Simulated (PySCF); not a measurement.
# C2H8BN (SMILES BNCC): TPSSh/6-31G(d) (spherical functions)

Aim: the vertical ionisation energy of C2H8BN at TPSSh/6-31G* (spherical functions), from 2 runs. Input form: a Python script.

The results are computed with PySCF 2.14.0.

### 1 Starting point

The species is C2H8BN (12 atoms), meant as a singlet with charge 0. SMILES: `BNCC`. Geometry: relaxed at PBE0-D4/def2-TZVP. This is one conformer, not always the lowest.

Bond lengths: B1–N2 1.383 Å, N2–C3 1.448 Å, C3–C4 1.517 Å, B1–H5 1.197 Å, B1–H6 1.199 Å, N2–H7 1.009 Å, C3–H8 1.092 Å, C3–H9 1.097 Å, C4–H10 1.094 Å, C4–H11 1.093 Å, C4–H12 1.092 Å. Some angles: B1–N2–C3 127.1°, N2–C3–C4 112.7°, B1–N2–H7 119.3°, C3–N2–H7 113.6°, N2–B1–H5 118.9°, N2–B1–H6 118.9°, N2–C3–H8 107.3°, N2–C3–H9 109.8°, C4–C3–H8 110.4°, C4–C3–H9 109.7°.

### 2 A single-point energy at TPSSh/6-31G(d) (spherical functions)

job.py

```python
# BNCC
from pyscf import gto, dft

mol = gto.Mole()
mol.atom = '''
B     -3.226140     1.911647     0.586760
N     -0.637783     1.551654     0.552367
C      0.706947    -0.803512     0.912738
C      2.207389    -1.584346    -1.402744
H     -4.046848     3.989212     0.226389
H     -4.574838     0.133982     0.977933
H      0.506258     3.038680     0.208437
H     -0.694474    -2.244239     1.379500
H      1.974764    -0.643641     2.544138
H      3.610322    -0.150422    -1.900120
H      3.214046    -3.353886    -1.059191
H      0.960359    -1.845318    -3.026207
'''
mol.charge = 0
mol.max_memory = 1860
mol.unit = 'bohr'
mol.basis = '6-31g*'
mol.verbose = 4
mol.spin = 0
mol.build()

mf = dft.RKS(mol, xc='tpssh')
mf.grids.level = 4
mf.conv_tol = 1e-10
mf.kernel()
if not mf.converged:
    mf = mf.newton().run(mf.mo_coeff, mf.mo_occ)

energy = mf.e_tot
print('E = %.10f Eh' % energy)
```

Launch:

```sh
$ OMP_NUM_THREADS=1 python job.py
```

Output:

```text
PySCF version 2.14.0

[INPUT] num. atoms = 12
[INPUT] num. electrons = 32
[INPUT] charge = 0
[INPUT] spin (= nelec alpha-beta = 2S) = 0
[INPUT] symmetry False subgroup None
[INPUT] Mole.unit = bohr
[INPUT] Symbol           X                Y                Z      unit          X                Y                Z       unit  Magmom
[INPUT]  1 B     -1.707199767237   1.011600027724   0.310500020279 AA   -3.226140000000   1.911647000000   0.586760000000 Bohr   0.0
[INPUT]  2 N     -0.337500229112   0.821099936033   0.292300028464 AA   -0.637783000000   1.551654000000   0.552367000000 Bohr   0.0
[INPUT]  3 C      0.374100241728  -0.425200239101   0.483000149141 AA    0.706947000000  -0.803512000000   0.912738000000 Bohr   0.0
[INPUT]  4 C      1.168099954435  -0.838399797412  -0.742300157555 AA    2.207389000000  -1.584346000000  -1.402744000000 Bohr   0.0
[INPUT]  5 H     -2.141499737657   2.111000079929   0.119799899603 AA   -4.046848000000   3.989212000000   0.226389000000 Bohr   0.0
[INPUT]  6 H     -2.420900013251   0.070900221073   0.517499857407 AA   -4.574838000000   0.133982000000   0.977933000000 Bohr   0.0
[INPUT]  7 H      0.267900196446   1.608000207278   0.110300110313 AA    0.506258000000   3.038680000000   0.208437000000 Bohr   0.0
[INPUT]  8 H     -0.367499814376  -1.187600134658   0.729999962464 AA   -0.694474000000  -2.244239000000   1.379500000000 Bohr   0.0
[INPUT]  9 H      1.045000105745  -0.340600149214   1.346299851036 AA    1.974764000000  -0.643641000000   2.544138000000 Bohr   0.0
[INPUT] 10 H      1.910500126483  -0.079599894421  -1.005500202013 AA    3.610322000000  -0.150422000000  -1.900120000000 Bohr   0.0
[INPUT] 11 H      1.700799898049  -1.774800039224  -0.560499739212 AA    3.214046000000  -3.353886000000  -1.059191000000 Bohr   0.0
[INPUT] 12 H      0.508200097102  -0.976500232500  -1.601399779927 AA    0.960359000000  -1.845318000000  -3.026207000000 Bohr   0.0

nuclear repulsion = 118.235334076073
number of shells = 40
number of NR pGTOs = 140
number of NR cGTOs = 72
basis = 6-31g*
ecp = {}

******** <class 'pyscf.dft.rks.RKS'> ********
method = RKS
initial guess = minao
damping factor = 0
level_shift factor = 0
DIIS = <class 'pyscf.scf.diis.CDIIS'>
diis_start_cycle = 1
diis_space = 8
diis_damp = 0
SCF conv_tol = 1e-10
SCF conv_tol_grad = None
SCF max_cycles = 50
direct_scf = True
direct_scf_tol = 1e-13
XC library pyscf.dft.libxc version 7.0.0
    S. Lehtola, C. Steigemann, M. J.T. Oliveira, and M. A.L. Marques.,  SoftwareX 7, 1–5 (2018)
XC functionals = tpssh
radial grids:
    Treutler-Ahlrichs [JCP 102, 346 (1995); DOI:10.1063/1.469408] (M4) radial grids

becke partition: Becke, JCP 88, 2547 (1988); DOI:10.1063/1.454033
pruning grids: <function nwchem_prune>
grids dens level: 4
symmetrized grids: False
atomic radii adjust function: <function treutler_atomic_radii_adjust>
small_rho_cutoff = 0
Set gradient conv threshold to 1e-05
Initial guess from minao.
tot grids = 238864
init E= -160.714073434936
  HOMO = -0.32322101143962  LUMO = -0.0738299444854458  gap/eV = 6.78628
cycle= 1 E= -160.629353575172  delta_E= 0.0847  |g|= 0.389  |ddm|= 2.84
  HOMO = -0.186131649986603  LUMO = 0.0656560505398054  gap/eV = 6.85149
cycle= 2 E= -160.623204782397  delta_E= 0.00615  |g|= 0.435  |ddm|= 0.798
  HOMO = -0.258765150292816  LUMO = 0.0222684478484512  gap/eV = 7.64731
cycle= 3 E= -160.669622245349  delta_E= -0.0464  |g|= 0.0925  |ddm|= 0.442
  HOMO = -0.25159822087508  LUMO = 0.0176305285538834  gap/eV = 7.32609
cycle= 4 E= -160.671658070017  delta_E= -0.00204  |g|= 0.0245  |ddm|= 0.0906
  HOMO = -0.252985937282919  LUMO = 0.0174839755187972  gap/eV = 7.35986
cycle= 5 E= -160.671789497661  delta_E= -0.000131  |g|= 0.00698  |ddm|= 0.0221
  HOMO = -0.252486922549672  LUMO = 0.0182385916264538  gap/eV = 7.36682
cycle= 6 E= -160.67180143318  delta_E= -1.19e-05  |g|= 0.00136  |ddm|= 0.00729
  HOMO = -0.252652210500526  LUMO = 0.0180674041142295  gap/eV = 7.36666
cycle= 7 E= -160.671801940884  delta_E= -5.08e-07  |g|= 0.000213  |ddm|= 0.00163
  HOMO = -0.252660973055108  LUMO = 0.0180732940968245  gap/eV = 7.36705
cycle= 8 E= -160.671801951836  delta_E= -1.1e-08  |g|= 6.24e-05  |ddm|= 0.000258
  HOMO = -0.252657302339902  LUMO = 0.0180762221234319  gap/eV = 7.36703
cycle= 9 E= -160.671801952755  delta_E= -9.19e-10  |g|= 1.34e-05  |ddm|= 6.15e-05
  HOMO = -0.252656761410834  LUMO = 0.0180758338221616  gap/eV = 7.36701
cycle= 10 E= -160.6718019528  delta_E= -4.51e-11  |g|= 1.01e-06  |ddm|= 1.5e-05
  HOMO = -0.252656901991261  LUMO = 0.0180755999235935  gap/eV = 7.36701
Extra cycle  E= -160.671801952802  delta_E= -1.93e-12  |g|= 6.56e-07  |ddm|= 2.19e-06
converged SCF energy = -160.671801952802
E = -160.6718019528 Eh
```

Run time: 24 s. Hardware: 1 thread of Arm Neoverse V1, shared host; peak memory 0.4 GiB.

### 3 The doublet cation at the same level

job.py

```python
from pyscf import gto, dft

mol = gto.M(
    atom=[
    ('B', (-1.707200, 1.011600, 0.310500)),
    ('N', (-0.337500, 0.821100, 0.292300)),
    ('C', (0.374100, -0.425200, 0.483000)),
    ('C', (1.168100, -0.838400, -0.742300)),
    ('H', (-2.141500, 2.111000, 0.119800)),
    ('H', (-2.420900, 0.070900, 0.517500)),
    ('H', (0.267900, 1.608000, 0.110300)),
    ('H', (-0.367500, -1.187600, 0.730000)),
    ('H', (1.045000, -0.340600, 1.346300)),
    ('H', (1.910500, -0.079600, -1.005500)),
    ('H', (1.700800, -1.774800, -0.560500)),
    ('H', (0.508200, -0.976500, -1.601400)),
],
    basis='6-31g*',
    max_memory=1860,
    charge=1,
    spin=1,
    verbose=4,
)

mf = dft.UKS(mol)
mf.xc = 'tpssh'
mf.grids.level = 4
mf.conv_tol = 1e-10
mf.kernel()
if not mf.converged:
    mf = mf.newton().run(mf.mo_coeff, mf.mo_occ)

e_tot = mf.e_tot
print(f'total energy: {e_tot:.8f} hartree')
```

Launch:

```sh
$ OMP_NUM_THREADS=1 python job.py
```

Output:

```text
PySCF version 2.14.0

[INPUT] num. atoms = 12
[INPUT] num. electrons = 31
[INPUT] charge = 1
[INPUT] spin (= nelec alpha-beta = 2S) = 1
[INPUT] symmetry False subgroup None
[INPUT] Mole.unit = angstrom
[INPUT] Symbol           X                Y                Z      unit          X                Y                Z       unit  Magmom
[INPUT]  1 B     -1.707200000000   1.011600000000   0.310500000000 AA   -3.226140439857   1.911646947610   0.586759961677 Bohr   0.0
[INPUT]  2 N     -0.337500000000   0.821100000000   0.292300000000 AA   -0.637782567041   1.551654120880   0.552366946210 Bohr   0.0
[INPUT]  3 C      0.374100000000  -0.425200000000   0.483000000000 AA    0.706946543200  -0.803511548165   0.912737718165 Bohr   0.0
[INPUT]  4 C      1.168100000000  -0.838400000000  -0.742300000000 AA    2.207389086104  -1.584346382835  -1.402743702265 Bohr   0.0
[INPUT]  5 H     -2.141500000000   2.111000000000   0.119800000000 AA   -4.046848495756   3.989211848957   0.226389189723 Bohr   0.0
[INPUT]  6 H     -2.420900000000   0.070900000000   0.517500000000 AA   -4.574837974960   0.133981582232   0.977933269462 Bohr   0.0
[INPUT]  7 H      0.267900000000   1.608000000000   0.110300000000 AA    0.506257628771   3.038679608301   0.208436791540 Bohr   0.0
[INPUT]  8 H     -0.367500000000  -1.187600000000   0.730000000000 AA   -0.694474350778  -2.244238745533   1.379500070932 Bohr   0.0
[INPUT]  9 H      1.045000000000  -0.340600000000   1.346300000000 AA    1.974763800170  -0.643640718027   2.544138281502 Bohr   0.0
[INPUT] 10 H      1.910500000000  -0.079600000000  -1.005500000000 AA    3.610321760982  -0.150422199515  -1.900119618250 Bohr   0.0
[INPUT] 11 H      1.700800000000  -1.774800000000  -0.560500000000 AA    3.214046192660  -3.353885925878  -1.059191492819 Bohr   0.0
[INPUT] 12 H      0.508200000000  -0.976500000000  -1.601400000000 AA    0.960358816504  -1.845317560638  -3.026207415878 Bohr   0.0

nuclear repulsion = 118.235334662241
number of shells = 40
number of NR pGTOs = 140
number of NR cGTOs = 72
basis = 6-31g*
ecp = {}

******** <class 'pyscf.dft.uks.UKS'> ********
method = UKS
initial guess = minao
damping factor = 0
level_shift factor = 0
DIIS = <class 'pyscf.scf.diis.CDIIS'>
diis_start_cycle = 1
diis_space = 8
diis_damp = 0
SCF conv_tol = 1e-10
SCF conv_tol_grad = None
SCF max_cycles = 50
direct_scf = True
direct_scf_tol = 1e-13
number electrons alpha = 16  beta = 15
XC library pyscf.dft.libxc version 7.0.0
    S. Lehtola, C. Steigemann, M. J.T. Oliveira, and M. A.L. Marques.,  SoftwareX 7, 1–5 (2018)
XC functionals = tpssh
radial grids:
    Treutler-Ahlrichs [JCP 102, 346 (1995); DOI:10.1063/1.469408] (M4) radial grids

becke partition: Becke, JCP 88, 2547 (1988); DOI:10.1063/1.454033
pruning grids: <function nwchem_prune>
grids dens level: 4
symmetrized grids: False
atomic radii adjust function: <function treutler_atomic_radii_adjust>
small_rho_cutoff = 0
Set gradient conv threshold to 1e-05
tot grids = 238864
init E= -160.714073489199
[... the frontier-level lines of each cycle are left out ...]

cycle= 1 E= -160.273557969922  delta_E= 0.441  |g|= 0.249  |ddm|=    2
cycle= 2 E= -160.191356537008  delta_E= 0.0822  |g|= 0.476  |ddm|= 0.708
cycle= 3 E= -160.309610934877  delta_E= -0.118  |g|= 0.0842  |ddm|= 0.453
cycle= 4 E= -160.312603952928  delta_E= -0.00299  |g|= 0.0297  |ddm|= 0.0823
cycle= 5 E= -160.313116441313  delta_E= -0.000512  |g|= 0.0113  |ddm|= 0.0346
cycle= 6 E= -160.313195621245  delta_E= -7.92e-05  |g|= 0.00361  |ddm|= 0.0133
cycle= 7 E= -160.313207219283  delta_E= -1.16e-05  |g|= 0.00138  |ddm|= 0.00652
cycle= 8 E= -160.313209308851  delta_E= -2.09e-06  |g|= 0.000534  |ddm|= 0.00277
cycle= 9 E= -160.31320976903  delta_E= -4.6e-07  |g|= 0.00022  |ddm|= 0.0013
cycle= 10 E= -160.31320994602  delta_E= -1.77e-07  |g|= 8.56e-05  |ddm|= 0.00107
cycle= 11 E= -160.31320997732  delta_E= -3.13e-08  |g|= 3.59e-05  |ddm|= 0.00046
cycle= 12 E= -160.313209983157  delta_E= -5.84e-09  |g|= 1.11e-05  |ddm|= 0.000226
cycle= 13 E= -160.313209983721  delta_E= -5.63e-10  |g|= 5.46e-06  |ddm|= 9e-05
cycle= 14 E= -160.313209983735  delta_E= -1.43e-11  |g|= 3.28e-06  |ddm|= 8.54e-06
Extra cycle  E= -160.313209983735  delta_E= -3.98e-13  |g|= 3.72e-06  |ddm|= 6.31e-06
converged SCF energy = -160.313209983735  <S^2> = 0.75414519  2S+1 = 2.0041409
total energy: -160.31320998 hartree
```

Run time: 61 s. Hardware: 1 thread of Arm Neoverse V1, shared host; peak memory 0.45 GiB.

### 4 What came out

At TPSSh/6-31G* (spherical functions):

| quantity | value |
| --- | --- |
| singlet C2H8BN: total energy | -160.67180 Eh |
| singlet C2H8BN: dipole moment | 2.24 D |
| singlet C2H8BN: HOMO energy | -6.88 eV |
| singlet C2H8BN: LUMO energy | 0.49 eV |
| singlet C2H8BN: HOMO–LUMO gap | 7.37 eV |
| doublet cation: total energy | -160.31321 Eh |
| doublet cation: HOMO energy (highest over α and β) | -14.32 eV |
| doublet cation: LUMO energy (lowest over α and β) | -12.59 eV |
| doublet cation: ⟨S²⟩ | 0.754 |
| vertical ionisation energy (to the doublet cation) | 9.758 eV |

The vertical ionisation energy comes to 9.76 eV (225 kcal/mol). −ε(HOMO) before ionisation, 6.88 eV, is 2.88 eV below this ionisation energy.
